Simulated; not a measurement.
**LiMgBN2: a line through an energy map**

One line of a two-coordinate grid on LiMgBN2 (I-4m2, No. 119; 5 atoms in the cell): volume per atom at fixed shape is varied, at shift of N4 along [0 0 1] = 0.081 Å.

Program: an electronic-structure code. Level of theory: DFT PBE, scalar-relativistic, plane waves, PAW. These are calculated values, not measurements.

## 1. Starting point

It takes space group I-4m2 (No. 119, tetragonal). The conventional cell has a = 3.809 Å, b = 3.809 Å, c = 8.890 Å, α = 90.00°, β = 90.00°, γ = 90.00°. Li (site symmetry -4m2) is surrounded by 4 N at 2.10 Å. Around Mg (site symmetry -4m2) lie 4 N at 2.10 Å. B (site symmetry -4m2) is surrounded by 2 N at 1.34 Å. N (site symmetry 2mm) is surrounded by 1 B at 1.34 Å.

Structure file:

```cif
data_structure
_symmetry_space_group_name_H-M 'P 1'
_symmetry_Int_Tables_number 1
_cell_length_a 5.1973
_cell_length_b 5.1973
_cell_length_c 5.1973
_cell_angle_alpha 137.012
_cell_angle_beta 137.012
_cell_angle_gamma 62.419
_cell_volume 64.48
loop_
_atom_site_label
_atom_site_type_symbol
_atom_site_fract_x
_atom_site_fract_y
_atom_site_fract_z
_atom_site_occupancy
Li1 Li 0.25000 0.75000 0.50000 1
Mg1 Mg 0.75000 0.25000 0.50000 1
B1 B 0.50000 0.50000 0.00000 1
N1 N 0.65126 0.65126 0.00000 1
N2 N 0.34874 0.34874 0.00000 1
```

It goes back to a database entry, which need not be the stable form.

It is the result of an earlier relaxation at this level (volume 12.90 Å³/atom; gap on the mesh: 2.62 eV).

## 2. What is varied

Atoms count from 1 in the order of the input.

The energy is mapped over a free internal coordinate and the cell.

The axes are (1) shift of N4 along [0 0 1], its symmetry partners moved as symmetry demands (measured in the relaxed cell): 5 values from −0.161 Å; (2) volume per atom at fixed shape: 5 values from 11.1 to 14.7 Å³.

Nothing else is relaxed (all other coordinates fixed). Energies count from the relaxed crystal. Points are written as (first, second).

## 3. The run at (0.081 Å, 11.1 Å³)

input.yaml

```yaml
crystal:
  lattice:
    - [-1.8109093942, 1.8109093942, 4.2271544464]
    - [1.8109093942, -1.8109093942, 4.2271544464]
    - [1.8109093942, 1.8109093942, -4.2271544464]
  atoms:
    - { symbol: Li, position: [0.25, 0.75, 0.5] }
    - { symbol: Mg, position: [0.75, 0.25, 0.5] }
    - { symbol: B, position: [0.5, 0.5, 0.0] }
    - { symbol: "N", position: [0.6603111839, 0.6603111839, 0.0] }
    - { symbol: "N", position: [0.3396888161, 0.3396888161, 0.0] }
basis:
  ecutwfc: 520.0
kpoints:
  mp_grid: { grid: [8, 8, 8] }
hamiltonian:
  xc: pbe
scf:
  occupations: { method: gaussian, width: 0.05 }
output:
  forces: true
  stress: true
  eigenvalues: true
```

Launch:

```sh
> dft run input.yaml --threads 1 --pin off --max-ram 2048MiB --backend cpu --events-out ev --progress --plain --runs-dir out
```

Log (excerpt; [...] marks lines left out):

```text
Warning: RAYON_NUM_THREADS=1 ignored (pool sized by the plan → 1); use --threads N
[...]
Pseudopotentials: kind: paw
Pseudopotential: Li, paw, valence charge 3, recommended cutoff 420 eV (normal), Li.paw
Pseudopotential: Mg, paw, valence charge 10, recommended cutoff 420 eV (normal), Mg.paw
Pseudopotential: B, paw, valence charge 3, recommended cutoff 420 eV (normal), B.paw
Pseudopotential: N, paw, valence charge 5, recommended cutoff 420 eV (normal), N.paw
Functional definition: PBE
[...]
Crystal: 5 atoms, lattice volume = 55.450 Å³
Basis set: ecut = 520 eV, 1475 PW (Γ), exchange–correlation on 80×80×80 points (8 copies of the dense FFT grid, shifted against one another)
Bands: 18, of which v1, the nominal top of the filled ones, is band 13 counted from 1 (12 counted from 0)
Symmetry: 8 space group operations
Space group: I-4m2 (ITA 119), of the structure as read, at distance tolerance 3.8e-5 Å
k-points: 59 of 512 (time reversal used)
[...]
SCF iter   1: F=—  HF=-3056.565767 eV  |F-HF|=—  |Δ(HF+E_count)|=         —  Δρ=2.86e-3  dr2=1.04e-2  ethr=1.77e-3  ⟨swp⟩=6.0  Hψ=5605  notcnv=0
[...]
SCF iter   6: F=-3056.564107 eV  HF=-3056.564107 eV  |F-HF|=5.22e-8  |Δ(HF+E_count)|=   4.79e-6  Δρ=5.69e-6  dr2=1.52e-8  ethr=3.85e-10  ⟨swp⟩=8.3  Hψ=5346  notcnv=0
[...]
SCF converged after 6 iterations
Free energy (F): -3056.564107 eV
[...]
E sigma→0 (E₀):  -3056.564107 eV
Fermi energy:    5.756966 eV
[...]
--- Forces (eV/Å), atoms counted from 1 ---
  atom   1  Li     0.00000000     0.00000000     0.00000000
  atom   2  Mg    -0.00000000     0.00000000     0.00000000
  atom   3  B     -0.00000000     0.00000000    -0.00000000
  atom   4  N      0.00000000     0.00000000    -2.29993499
  atom   5  N     -0.00000000     0.00000000     2.29993499
[...]
--- Stress (GPa, compression-positive) ---
       18.307728       0.000000      -0.000000
        0.000000      18.307728      -0.000000
       -0.000000      -0.000000       4.109641
  P = ⅓ Tr σ = 13.5750 GPa (135.750 kbar)
--- Band table (eV; the first three rows and the last of 59) ---
  k-point 0: bands = ["-68.3920", "-38.6961", "-35.2157", "-35.1271", "-35.1271", "-10.3869", "-9.0900", "-0.6484", "1.7014", "2.2303", "2.2303", "2.6123", "2.6123", "7.1673", "11.1095", "12.1271", "12.1271"]
[...]
```

Run time: 15 s. Hardware: 1 thread of Intel Xeon at 2.50GHz (Skylake/Cascade Lake), shared host; peak memory 0.43 GiB.

On the map this point reads 101 meV/atom.

## 4. Point (0.081 Å, 12.0 Å³)

Changes to input.yaml since step 3:

```diff
@@ -2,5 +2,5 @@
   lattice:
-    - [-1.8109093942, 1.8109093942, 4.2271544464]
-    - [1.8109093942, -1.8109093942, 4.2271544464]
-    - [1.8109093942, 1.8109093942, -4.2271544464]
+    - [-1.8587835378, 1.8587835378, 4.3389057021]
+    - [1.8587835378, -1.8587835378, 4.3389057021]
+    - [1.8587835378, 1.8587835378, -4.3389057021]
   atoms:
```

Launch:

```sh
> dft run input.yaml --threads 1 --pin off --max-ram 2048MiB --backend cpu --events-out ev --progress --plain --runs-dir out
```

Log (excerpt; [...] marks lines left out):

```text
Warning: RAYON_NUM_THREADS=1 ignored (pool sized by the plan → 1); use --threads N
[...]
[... 6 set-up lines as earlier in the session ...]
[...]
Crystal: 5 atoms, lattice volume = 59.965 Å³
Basis set: ecut = 520 eV, 1637 PW (Γ), exchange–correlation on 80×80×80 points (8 copies of the dense FFT grid, shifted against one another)
Bands: 18, of which v1, the nominal top of the filled ones, is band 13 counted from 1 (12 counted from 0)
[... 1 set-up line as earlier in the session ...]
Space group: I-4m2 (ITA 119), of the structure as read, at distance tolerance 3.9e-5 Å
[...]
SCF converged after 6 iterations
Free energy (F): -3056.782488 eV
[...]
E sigma→0 (E₀):  -3056.782488 eV
Fermi energy:    5.042980 eV
[...]
--- Forces (eV/Å), atoms counted from 1 ---
  atom   1  Li     0.00000000     0.00000000    -0.00000000
  atom   2  Mg    -0.00000000     0.00000000     0.00000000
  atom   3  B      0.00000000     0.00000000     0.00000000
  atom   4  N      0.00000000     0.00000000    -3.15947186
  atom   5  N     -0.00000000    -0.00000000     3.15947186
[...]
--- Stress (GPa, compression-positive) ---
        9.455300      -0.000000       0.000000
       -0.000000       9.455300      -0.000000
        0.000000      -0.000000     -11.185701
  P = ⅓ Tr σ = 2.5750 GPa (25.750 kbar)
--- Band table (eV; the first three rows and the last of 59) ---
  k-point 0: bands = ["-69.2871", "-39.4687", "-36.1103", "-36.0179", "-36.0179", "-10.7161", "-9.5059", "-1.1928", "1.1406", "1.7348", "1.7348", "2.1216", "2.1216", "6.3593", "10.2697", "11.0544", "11.0544"]
[...]
```

Wall time 15 s (1 thread of Intel Xeon at 2.50GHz (Skylake/Cascade Lake), shared host); peak memory 0.43 GiB.

That is 57 meV/atom from the zero.

## 5. Point (0.081 Å, 12.9 Å³)

Changes to input.yaml since step 4:

```diff
@@ -2,5 +2,5 @@
   lattice:
-    - [-1.8587835378, 1.8587835378, 4.3389057021]
-    - [1.8587835378, -1.8587835378, 4.3389057021]
-    - [1.8587835378, 1.8587835378, -4.3389057021]
+    - [-1.9043053933, 1.9043053933, 4.4451660786]
+    - [1.9043053933, -1.9043053933, 4.4451660786]
+    - [1.9043053933, 1.9043053933, -4.4451660786]
   atoms:
```

Launch:

```sh
> dft run input.yaml --threads 1 --pin off --max-ram 2048MiB --backend cpu --events-out ev --progress --plain --runs-dir out
```

Log (excerpt; [...] marks lines left out):

```text
Warning: RAYON_NUM_THREADS=1 ignored (pool sized by the plan → 1); use --threads N
[...]
[... 6 set-up lines as earlier in the session ...]
[...]
Crystal: 5 atoms, lattice volume = 64.479 Å³
Basis set: ecut = 520 eV, 1713 PW (Γ), exchange–correlation on 80×80×80 points (8 copies of the dense FFT grid, shifted against one another)
Bands: 18, of which v1, the nominal top of the filled ones, is band 13 counted from 1 (12 counted from 0)
[... 1 set-up line as earlier in the session ...]
Space group: I-4m2 (ITA 119), of the structure as read, at distance tolerance 4.0e-5 Å
[...]
SCF converged after 6 iterations
Free energy (F): -3056.739783 eV
[...]
E sigma→0 (E₀):  -3056.739783 eV
Fermi energy:    4.420716 eV
[...]
--- Forces (eV/Å), atoms counted from 1 ---
  atom   1  Li     0.00000000     0.00000000     0.00000000
  atom   2  Mg    -0.00000000     0.00000000     0.00000000
  atom   3  B     -0.00000000     0.00000000    -0.00000000
  atom   4  N      0.00000000     0.00000000    -3.81135124
  atom   5  N     -0.00000000     0.00000000     3.81135124
[...]
--- Stress (GPa, compression-positive) ---
        3.172294       0.000000      -0.000000
        0.000000       3.172294      -0.000000
       -0.000000       0.000000     -21.805069
  P = ⅓ Tr σ = -5.1535 GPa (-51.535 kbar)
--- Band table (eV; the first three rows and the last of 59) ---
  k-point 0: bands = ["-70.0934", "-40.1637", "-36.9155", "-36.8216", "-36.8216", "-10.9879", "-9.8572", "-1.6576", "0.6608", "1.3105", "1.3105", "1.7023", "1.7023", "5.6480", "9.5343", "10.1186", "10.1186"]
[...]
```

Wall time 16 s (1 thread of Intel Xeon at 2.50GHz (Skylake/Cascade Lake), shared host); peak memory 0.44 GiB.

On the map this point reads 66 meV/atom.

## 6. The run at (0.081 Å, 13.8 Å³)

Changes to input.yaml since step 5:

```diff
@@ -2,5 +2,5 @@
   lattice:
-    - [-1.9043053933, 1.9043053933, 4.4451660786]
-    - [1.9043053933, -1.9043053933, 4.4451660786]
-    - [1.9043053933, 1.9043053933, -4.4451660786]
+    - [-1.9477598584, 1.9477598584, 4.5466006042]
+    - [1.9477598584, -1.9477598584, 4.5466006042]
+    - [1.9477598584, 1.9477598584, -4.5466006042]
   atoms:
```

Launch:

```sh
> dft run input.yaml --threads 1 --pin off --max-ram 2048MiB --backend cpu --events-out ev --progress --plain --runs-dir out
```

Log (excerpt; [...] marks lines left out):

```text
Warning: RAYON_NUM_THREADS=1 ignored (pool sized by the plan → 1); use --threads N
[...]
[... 6 set-up lines as earlier in the session ...]
[...]
Crystal: 5 atoms, lattice volume = 68.995 Å³
Basis set: ecut = 520 eV, 1865 PW (Γ), exchange–correlation on 80×80×80 points (8 copies of the dense FFT grid, shifted against one another)
Bands: 18, of which v1, the nominal top of the filled ones, is band 13 counted from 1 (12 counted from 0)
[... 1 set-up line as earlier in the session ...]
Space group: I-4m2 (ITA 119), of the structure as read, at distance tolerance 4.1e-5 Å
[...]
SCF converged after 6 iterations
Free energy (F): -3056.513313 eV
[...]
E sigma→0 (E₀):  -3056.513313 eV
Fermi energy:    3.872932 eV
[...]
--- Forces (eV/Å), atoms counted from 1 ---
  atom   1  Li     0.00000000     0.00000000     0.00000000
  atom   2  Mg    -0.00000000     0.00000000     0.00000000
  atom   3  B     -0.00000000     0.00000000     0.00000000
  atom   4  N      0.00000000     0.00000000    -4.30209142
  atom   5  N     -0.00000000     0.00000000     4.30209142
[...]
--- Stress (GPa, compression-positive) ---
       -1.324134       0.000000      -0.000000
        0.000000      -1.324134      -0.000000
       -0.000000       0.000000     -29.142480
  P = ⅓ Tr σ = -10.5969 GPa (-105.969 kbar)
--- Band table (eV; the first three rows and the last of 59) ---
  k-point 0: bands = ["-70.8228", "-40.7935", "-37.6434", "-37.5493", "-37.5493", "-11.2152", "-10.1576", "-2.0593", "0.2466", "0.9439", "0.9439", "1.3398", "1.3398", "5.0157", "8.8841", "9.2949", "9.2949"]
[...]
```

It took 17 s on 1 thread of Intel Xeon at 2.50GHz (Skylake/Cascade Lake), shared host; peak memory 0.45 GiB.

Energy on the map's scale: 111 meV/atom.

## 7. Grid point (0.081 Å, 14.7 Å³)

Changes to input.yaml since step 6:

```diff
@@ -2,5 +2,5 @@
   lattice:
-    - [-1.9477598584, 1.9477598584, 4.5466006042]
-    - [1.9477598584, -1.9477598584, 4.5466006042]
-    - [1.9477598584, 1.9477598584, -4.5466006042]
+    - [-1.9893070976, 1.9893070976, 4.6435831466]
+    - [1.9893070976, -1.9893070976, 4.6435831466]
+    - [1.9893070976, 1.9893070976, -4.6435831466]
   atoms:
```

Launch:

```sh
> dft run input.yaml --threads 1 --pin off --max-ram 2048MiB --backend cpu --events-out ev --progress --plain --runs-dir out
```

Log (excerpt; [...] marks lines left out):

```text
Warning: RAYON_NUM_THREADS=1 ignored (pool sized by the plan → 1); use --threads N
[...]
[... 6 set-up lines as earlier in the session ...]
[...]
Crystal: 5 atoms, lattice volume = 73.505 Å³
Basis set: ecut = 520 eV, 2001 PW (Γ), exchange–correlation on 90×90×90 points (8 copies of the dense FFT grid, shifted against one another)
Bands: 18, of which v1, the nominal top of the filled ones, is band 13 counted from 1 (12 counted from 0)
[... 1 set-up line as earlier in the session ...]
Space group: I-4m2 (ITA 119), of the structure as read, at distance tolerance 4.2e-5 Å
[...]
SCF converged after 6 iterations
Free energy (F): -3056.158141 eV
[...]
E sigma→0 (E₀):  -3056.158141 eV
Fermi energy:    3.386010 eV
[...]
--- Forces (eV/Å), atoms counted from 1 ---
  atom   1  Li     0.00000000     0.00000000     0.00000000
  atom   2  Mg    -0.00000000     0.00000000    -0.00000000
  atom   3  B     -0.00000000     0.00000000    -0.00000000
  atom   4  N      0.00000000     0.00000000    -4.66704315
  atom   5  N     -0.00000000     0.00000000     4.66704315
[...]
--- Stress (GPa, compression-positive) ---
       -4.548190       0.000000      -0.000000
        0.000000      -4.548190       0.000000
       -0.000000       0.000000     -34.132791
  P = ⅓ Tr σ = -14.4097 GPa (-144.097 kbar)
--- Band table (eV; the first three rows and the last of 59) ---
  k-point 0: bands = ["-71.4865", "-41.3668", "-38.3052", "-38.2121", "-38.2121", "-11.4077", "-10.4173", "-2.4099", "-0.1137", "0.6248", "0.6248", "1.0236", "1.0236", "4.4475", "8.3050", "8.5647", "8.5647"]
[...]
```

Run time: 18 s. Hardware: 1 thread of Intel Xeon at 2.50GHz (Skylake/Cascade Lake), shared host; peak memory 0.43 GiB.

Energy on the map's scale: 182 meV/atom.

## 8. Results

| volume per atom at fixed shape (Å³) | step | energy (meV/atom) | slope (meV/atom per Å³) | pressure (GPa) | band gap on the k-mesh (eV) | largest force on an atom (eV/Å) |
| --- | --- | --- | --- | --- | --- | --- |
| 11.1 | 3 | 101 | −85 | 13.6 | 2.82 | 2.30 |
| 12.0 | 4 | 57 | −16 | 2.6 | 2.63 | 3.16 |
| 12.9 | 5 | 66 | 32 | −5.2 | 2.46 | 3.81 |
| 13.8 | 6 | 111 | 66 | −10.6 | 2.29 | 4.30 |
| 14.7 | 7 | 182 | 90 | −14.4 | 2.12 | 4.67 |

Energies count from the relaxed crystal. Slopes come from the forces and the stress, not from differences of energies.

The lowest point of the line is at 12.0 Å³, 57 meV/atom from the zero. Energies and slopes round the minimum, fitted together, put the minimum at 12.26 Å³, with a curvature of about 57 meV/atom per (Å³)². V·d²E/dV² there is about 110 GPa, a bulk modulus under this line's constraint. The highest point, at 14.7 Å³, lies 125 meV/atom above the lowest. This is one cut through a surface in two coordinates; the map's lowest point lies off it. With the other coordinates free, the energies away from the reference would be the same or lower.
